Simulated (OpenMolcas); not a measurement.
# Tc³⁺ among point charges: CASSCF and CASPT2 levels and susceptibility

Aim: the splitting of the states of Tc³⁺ in the field of 6 point charges, its lowest levels with spin-orbit coupling and its magnetic susceptibility.

Method: state-averaged CASSCF and CASPT2, spin-orbit coupling by RASSI with atomic mean-field integrals. Code: OpenMolcas 26.06.

## 1. The system

* Species: Tc³⁺ (technetium, Z = 43, 40 electrons)
* Basis: ANO-RCC-VTZP [7s6p4d2f1g], 68 functions
* Scalar Hamiltonian: DKH2, point nucleus
* Inactive shells: 1s 2s 2p 3s 3p 3d 4s 4p
* Active space: 4 electrons in 5 orbitals (4d)
* Some configurations of this space: 4d⁴
* Orbitals: optimised for each spin and parity, averaged over all roots

Outer shells as boxes (Hund's rule):

4d4
```
4d [↑ ][↑ ][↑ ][↑ ][  ]
```

The ion sits among 6 point charges of -1.7 e arranged as an octahedron (Oh), 2.18 Å from the ion.

Each step is its own input file, run in one work folder so that later steps find the files of earlier ones. Labels, J, g values, rates, χT and fits are worked out afterwards by a script from the matrices that RASSI stores. The input lists half of the charges; inversion (Group=XYZ) makes the rest.

## 2. Basis and integrals

a.inp reads:

```
&GATEWAY
Coord
1

Tc 0.0 0.0 0.0
Basis=ANO-RCC-VTZP
Group=XYZ
NoMove
AngMom=0.0 0.0 0.0
AMFI
XField
3 Angstrom 0
2.180000 0.000000 0.000000 -1.700000
0.000000 2.180000 0.000000 -1.700000
0.000000 0.000000 2.180000 -1.700000
&SEWARD
```

Command:

```
$ OMP_NUM_THREADS=1 MOLCAS_MEM=1689 MOLCAS_PROJECT=a pymolcas a.inp > a.log
```

Log:

```text
Basis set label: TC.ANO-RCC...7S6P4D2F1G.

      Electronic valence basis set:
      ------------------
      Associated Effective Charge  43.000000 au
      Associated Actual Charge     43.000000 au
      Nuclear Model: Point charge

      Shell  nPrim  nBasis  Cartesian Spherical Contaminant
         s      21       7        X
         p      18       6        X
         d      13       4                 X
         f       6       2                 X
         g       4       1                 X
                  Relativistic Douglas-Kroll-Hess integrals:
                    - DKH order of Hamiltonian: 2
                    - DKH order of Properties : 0
                  Atomic mean-field integrals
```

## 3. Reference wave functions, quintets of even parity, 5 roots

a.inp reads:

```
&RASSCF
FileOrb=start.orb
Symmetry=1
Spin=5
nActEl=4 0 0
Inactive=9 9
Ras2=5 0
CIRoot=5 5 1
SDav=5
CIMx=300
Iter=120 100
PrWF=0.3
OrbListing=Nothing
MaxOrb=0
>>> COPY $Project.JobIph JOB001
```

start.orb holds the contracted functions of the basis, ordered by shell, or the orbitals of the step before.

Log (excerpt; [...] marks lines left out):

```text
[...]
      Number of active orbitals                  5
[...]
      Spin quantum number                      2.0
[...]
      Active orbitals                            5   0
[...]
      Number of CSFs                             5
      Number of root(s) required                 5
[...]
      Convergence after  8 iterations
[...]
      Natural orbitals and occupation numbers for root  1
      sym 1:   1.000000   1.000000   1.000000   1.000000  -0.000000
      Natural orbitals and occupation numbers for root  2
      sym 1:   1.000000   1.000000  -0.000000   1.000000   1.000000
      Natural orbitals and occupation numbers for root  3
      sym 1:  -0.000000   1.000000   1.000000   1.000000   1.000000
::    RASSCF root number  1 Total energy:  -4288.14447561
::    RASSCF root number  2 Total energy:  -4288.14447561
::    RASSCF root number  3 Total energy:  -4288.11576945
::    RASSCF root number  4 Total energy:  -4288.11576945
::    RASSCF root number  5 Total energy:  -4288.11576945
```

## 4. CASSCF: triplets of even parity, 45 roots

a.inp reads:

```
&RASSCF
FileOrb=start.orb
Symmetry=1
Spin=3
nActEl=4 0 0
Inactive=9 9
Ras2=5 0
CIRoot=45 45 1
SDav=45
CIMx=300
Iter=120 100
PrWF=0.3
OrbListing=Nothing
MaxOrb=0
>>> COPY $Project.JobIph JOB002
```

Log (excerpt; [...] marks lines left out):

```text
[...]
      Number of active orbitals                  5
[...]
      Spin quantum number                      1.0
[...]
      Active orbitals                            5   0
[...]
      Number of CSFs                            45
      Number of root(s) required                45
[...]
      Convergence after  7 iterations
[...]
      Natural orbitals and occupation numbers for root  1
      sym 1:   1.858399   1.011500   0.106113   0.985303   0.038685
      Natural orbitals and occupation numbers for root  2
      sym 1:   0.985534   1.011288   0.106111   1.858338   0.038729
      Natural orbitals and occupation numbers for root  3
      sym 1:   1.000340   1.844015   0.036855   0.999473   0.119317
::    RASSCF root number  1 Total energy:  -4288.08393522
::    RASSCF root number  2 Total energy:  -4288.08393522
::    RASSCF root number  3 Total energy:  -4288.08393522
[...]
::    RASSCF root number 27 Total energy:  -4288.00957254
::    RASSCF root number 28 Total energy:  -4288.00493572
::    RASSCF root number 29 Total energy:  -4288.00493572
::    RASSCF root number 30 Total energy:  -4288.00483159
```

## 5. Reference wave functions, singlets of even parity, 50 roots

a.inp reads:

```
&RASSCF
FileOrb=start.orb
Symmetry=1
Spin=1
nActEl=4 0 0
Inactive=9 9
Ras2=5 0
CIRoot=50 50 1
SDav=50
CIMx=300
Iter=120 100
PrWF=0.3
OrbListing=Nothing
MaxOrb=0
>>> COPY $Project.JobIph JOB003
```

Command:

```
$ OMP_NUM_THREADS=1 MOLCAS_MEM=1689 MOLCAS_PROJECT=a pymolcas a.inp > a.log
```

Log (excerpt; [...] marks lines left out):

```text
[...]
      Number of active orbitals                  5
[...]
      Spin quantum number                      0.0
[...]
      Active orbitals                            5   0
[...]
      Number of CSFs                            50
      Number of root(s) required                50
[...]
      Convergence after  7 iterations
[...]
      Natural orbitals and occupation numbers for root  1
      sym 1:   1.789147   1.021041   0.116636   0.970076   0.103100
      Natural orbitals and occupation numbers for root  2
      sym 1:   0.854112   1.825837   0.057952   1.148837   0.113263
      Natural orbitals and occupation numbers for root  3
      sym 1:   1.085579   1.837487   0.054506   0.907011   0.115418
::    RASSCF root number  1 Total energy:  -4288.04341756
::    RASSCF root number  2 Total energy:  -4288.04341756
::    RASSCF root number  3 Total energy:  -4288.04341756
[...]
::    RASSCF root number 27 Total energy:  -4287.96218215
::    RASSCF root number 28 Total energy:  -4287.95118756
::    RASSCF root number 29 Total energy:  -4287.95084607
::    RASSCF root number 30 Total energy:  -4287.95084607
```

## 6. RASSI: spin-orbit coupling between the states

a.inp reads:

```
&RASSI
NrOfJobIphs=3 5 45 50
1 2 3 4 5
1 2 3 4 5 6 7 8 9 10 11 12 13 14 15 16 17 18 19 20 21 22 23 24 25 26 27
28 29 30 31 32 33 34 35 36 37 38 39 40 41 42 43 44 45
1 2 3 4 5 6 7 8 9 10 11 12 13 14 15 16 17 18 19 20 21 22 23 24 25 26 27
28 29 30 31 32 33 34 35 36 37 38 39 40 41 42 43 44 45 46 47 48 49 50
IphNames
JOB001
JOB002
JOB003
EJob
SpinOrbit
DIPRint=1.0
SOCoupling=1000.0
Subsets=2
Property=9
'ANGMOM' 1 'ANGMOM' 2 'ANGMOM' 3 'MLTPL  1' 1 'MLTPL  1' 2 'MLTPL  1' 3
'AMFI' 1 'AMFI' 2 'AMFI' 3
SOProperty=3
'ANGMOM' 1 'ANGMOM' 2 'ANGMOM' 3
```

Log (excerpt; [...] marks lines left out):

```text
SPIN-FREE ENERGIES:
  (Shifted by EMIN (a.u.) =      -4288.1444756057)
 SF State       Relative EMIN(au)   Rel lowest level(eV)    D:o, cm**(-1)      L_eff
     1             0.0000000000        0.0000000000              0.0000         2.0
     2             0.0000000000        0.0000000000              0.0000         2.0
     3             0.0287061593        0.7811343876           6300.2737         2.0
     4             0.0287061593        0.7811343876           6300.2737         2.0
     5             0.0287061593        0.7811343876           6300.2737         2.0
     6             0.0605403886        1.6473878967          13287.0795         4.1
     7             0.0605403886        1.6473878967          13287.0795         4.1
     8             0.0605403886        1.6473878967          13287.0795         4.1
     9             0.0816275039        2.2211975363          17915.1663         4.9
    10             0.0816275039        2.2211975363          17915.1663         4.9
[...]
Eigenvalues of complex Hamiltonian:
   -----------------------------------
  (Shifted by EMIN (a.u.) =      -4288.1444756057)
 SO State       Relative EMIN(au)   Rel lowest level(eV)    D:o, cm**(-1)     J-value
     1            -0.0023414931        0.0000000000              0.0000         1.9
     2            -0.0017359359        0.0164780517            132.9044         2.2
     3            -0.0017359359        0.0164780517            132.9044         2.2
     4            -0.0017359359        0.0164780517            132.9044         1.5
     5            -0.0011579246        0.0322065389            259.7633         2.3
     6            -0.0011579246        0.0322065389            259.7633         2.1
     7            -0.0007810269        0.0424624484            342.4827         2.2
     8            -0.0007810269        0.0424624484            342.4827         2.3
     9            -0.0007810269        0.0424624484            342.4827         2.3
    10            -0.0003884644        0.0531446178            428.6403         2.4
    11             0.0260589487        0.7728153916           6233.1765         2.0
[...]
```

These steps took 20 s in all on 1 thread of Arm Neoverse V2, shared host.

States without spin-orbit coupling:

```tsv
state	degeneracy	E (cm-1)	free-ion L (%)
5E	2	0	D (100)
5T2	3	6300	D (100)
3T1	3	13287	H (54)
3E	2	17915	H (94)
3T1	3	18700	H (43)
3T2	3	19218	F (47)
3A2	1	20778	F (100)
3A1	1	21408	G (100)
1T2	3	22180	G (48)
1E	2	22684	I (80)
3T1	3	23994	H (69)
3E	2	24113	G (79)
3T2	3	25140	H (47)
3T1	3	26198	G (47)
1A1	1	26351	G (42)
1A2	1	26681	I (98)
1T2	3	26995	I (59)
1T1	3	28256	I (51)
3T2	3	29608	G (74)
3E	2	30625	D (81)
3T1	3	30648	F (38)
1E	2	31774	G (59)
3T2	3	32043	D (91)
1T2	3	32767	I (88)
```

With spin-orbit coupling:

| E (cm-1) | Degeneracy | Label | 2S+1 |
| --- | --- | --- | --- |
| 0.0 | 1 | A1 | 5 |
| 132.9 | 3 | T1 | 5 |
| 259.8 | 2 | E | 5 |
| 342.5 | 3 | T2 | 5 |
| 428.6 | 1 | A2 | 5 |
| 6233 | 3 | T2 | 5 |
| 6282 | 3 | T1 | 5 |
| 6346 | 1 | A1 | 5 |
| 6939 | 3 | T1 | 5 |
| 6964 | 2 | E | 5 |
| 7345 | 3 | T2 | 5 |
| 12857 | 1 | A1 | 3 |
| 13421 | 3 | T1 | 3 |
| 13713 | 3 | T2 | 3 |
| 13814 | 2 | E | 3 |
| 18067 | 1 | A1 | 3 |
| 18097 | 3 | T2 | 3 |
| 18182 | 3 | T1 | 3 |
| 18552 | 3 | T1 | 3 |
| 18931 | 2 | E | 3 |
| 19400 | 3 | T2 | 3 |
| 19506 | 3 | T1 | 3 |
| 19909 | 2 | E | 3 |
| 20012 | 3 | T2 | 3 |

The table of states holds 24 of 43 computed; the rest, higher up, is left out.

Powder χT (cm³ K/mol): 0.04 at 2 K, 0.11 at 5 K, 0.22 at 10 K, 0.44 at 20 K, 1.07 at 50 K, 1.72 at 100 K, 2.03 at 150 K, 2.20 at 200 K, 2.30 at 250 K, 2.37 at 300 K.

A ligand-field fit to the states below 45000 cm-1 gives 10Dq = 6612 cm-1, B = 852 cm-1 and C = 3467 cm-1 (C/B = 4.07), with a deviation of 99 cm-1.

## 7. CASPT2: IPEA 0.25, imaginary shift 0.1 (closed shells correlated: 4s 4p)

a.inp reads:

```
>>> COPY JOB001 $Project.JobIph
&CASPT2
Multistate=5 1 2 3 4 5
NoMult
Frozen=8 6
IPEA=0.25
Imaginary=0.1
MaxIter=60
WThr=0.0 0.3 0.05
PrWF=0.5
NoMix
>>> COPY JOB002 $Project.JobIph
&CASPT2
Multistate=45 1 2 3 4 5 6 7 8 9 10 11 12 13 14 15 16 17 18 19 20 21 22
23 24 25 26 27 28 29 30 31 32 33 34 35 36 37 38 39 40 41 42 43 44 45
NoMult
Frozen=8 6
IPEA=0.25
Imaginary=0.1
MaxIter=60
WThr=0.0 0.3 0.05
PrWF=0.5
NoMix
>>> COPY JOB003 $Project.JobIph
&CASPT2
Multistate=50 1 2 3 4 5 6 7 8 9 10 11 12 13 14 15 16 17 18 19 20 21 22
23 24 25 26 27 28 29 30 31 32 33 34 35 36 37 38 39 40 41 42 43 44 45 46
47 48 49 50
NoMult
Frozen=8 6
IPEA=0.25
Imaginary=0.1
MaxIter=60
WThr=0.0 0.3 0.05
PrWF=0.5
NoMix
```

Log (excerpt; [...] marks lines left out):

```text
[...]
      Active orbitals                            5   0
[...]
      E2 (Variational):          -0.3285153779
      Total energy:           -4288.4729909836
[...]
::    CASPT2 Root  1     Total energy:  -4288.47299098
::    CASPT2 Root  2     Total energy:  -4288.47294903
[...]
::    CASPT2 Root 27     Total energy:  -4288.31846517
::    CASPT2 Root 28     Total energy:  -4288.30318941
::    CASPT2 Root 29     Total energy:  -4288.30894928
::    CASPT2 Root 30     Total energy:  -4288.30898247
```

This run: 11 s of run time, 1 thread of Arm Neoverse V2, shared host.

SS-CASPT2: lowest energy less the reference's lowest, -0.3285 hartree; reference weights 0.924 to 0.945.

Spin-free states, with their symmetry labels:

```tsv
state	degeneracy	E (cm-1)	free-ion L (%)
5E	2	0	D (100)
5T2	3	6154	D (100)
3T1	3	11848	H (54)
3E	2	15764	H (94)
3T1	3	15836	H (43)
3T2	3	16453	F (47)
3A2	1	17567	F (100)
3A1	1	18111	G (100)
1T2	3	19447	G (48)
1E	2	19779	I (80)
3E	2	20624	G (79)
3T1	3	21737	H (69)
1A1	1	22494	G (42)
3T2	3	22738	H (47)
3T1	3	23387	G (47)
1A2	1	23398	I (98)
1T2	3	23469	I (59)
1T1	3	24553	I (51)
3E	2	26059	D (81)
3T2	3	26379	G (74)
1E	2	26597	G (59)
3T2	3	26871	D (91)
3T1	3	28182	F (38)
1T2	3	29738	I (88)
```

With spin-orbit coupling:

| E (cm-1) | Degeneracy | Label | 2S+1 |
| --- | --- | --- | --- |
| 0 | 1 | A1 | 5 |
| 150 | 3 | T1 | 5 |
| 290 | 2 | E | 5 |
| 370 | 3 | T2 | 5 |
| 460 | 1 | A2 | 5 |
| 6110 | 3 | T2 | 5 |
| 6160 | 3 | T1 | 5 |
| 6210 | 1 | A1 | 5 |
| 6800 | 3 | T1 | 5 |
| 6830 | 2 | E | 5 |
| 7190 | 3 | T2 | 5 |
| 11310 | 1 | A1 | 3 |
| 11990 | 3 | T1 | 3 |
| 12240 | 3 | T2 | 3 |
| 12350 | 2 | E | 3 |
| 15410 | 1 | A1 | 3 |
| 15760 | 3 | T1 | 3 |
| 15910 | 3 | T2 | 3 |
| 16050 | 3 | T1 | 3 |
| 16240 | 2 | E | 3 |
| 16720 | 3 | T2 | 3 |
| 16820 | 3 | T1 | 3 |
| 17110 | 2 | E | 3 |
| 17240 | 3 | T2 | 3 |

Powder χT (cm³ K/mol): 0.04 at 2 K, 0.10 at 5 K, 0.19 at 10 K, 0.39 at 20 K, 0.95 at 50 K, 1.61 at 100 K, 1.94 at 150 K, 2.13 at 200 K, 2.25 at 250 K, 2.32 at 300 K.

A ligand-field fit to the states below 45000 cm-1 gives 10Dq = 6382 cm-1, B = 656 cm-1 and C = 3071 cm-1 (C/B = 4.68), with a deviation of 458 cm-1.

## 8. The methods side by side

A. CASSCF
B. SS-CASPT2, IPEA 0.25, imaginary shift 0.1 (closed shells correlated: 4s 4p)

```tsv
method	ground state	first state of that spin (cm-1)	first gap with spin-orbit (cm-1)	χT at 300 K
A	5E	5T2 6300	132.9	2.37
B	5E	5T2 6154	148.8	2.32
```

## 9. Summary of results

| quantity | value |
| --- | --- |
| method | SS-CASPT2, IPEA 0.25, imaginary shift 0.1 (closed shells correlated: 4s 4p) |
| spin-free ground state | 5E, 2-fold in its orbital part |
| first state of the same spin within the active space | 5T2 at 6150 cm⁻¹ |
| lowest level | 1-fold A1 |
| next level | 148.8 cm⁻¹ |
| χT at 300 K | 2.32 cm³ K/mol |
| effective moment at 300 K | 4.31 μB |

Cost by method:

```tsv
method	time of its own steps	time with the reference
A. CASSCF	20 s	20 s
B. SS-CASPT2, IPEA 0.25, imaginary shift 0.1, +4s 4p	11 s	31 s
```

Times are of one thread on a shared host.

What this shows: The spin-free ground state (5E) comes to 100 % from free-ion D terms and keeps the highest spin of the shell. χT at 300 K is 2.32, against 3.01 cm³ K/mol for the spin alone, so spin-orbit coupling lowers it. An active space of the d shell alone favours high spin; real ions in strong fields can be low spin. A ligand-field fit to the states below 45000 cm-1 gives 10Dq = 6382 cm-1, B = 656 cm-1 and C = 3071 cm-1 (C/B = 4.68), with a deviation of 458 cm-1. CASPT2 does not keep the components of a term degenerate, and the means are used. An orbital doublet at a regular site is open to a Jahn-Teller distortion, which this geometry leaves out. The field of point charges can differ much from that of real complexes. With metal d orbitals alone active, the gaps between spin states are rough; where two lie within a few thousand cm-1, their order is open. This is an electrostatic model: the charges have no orbitals.
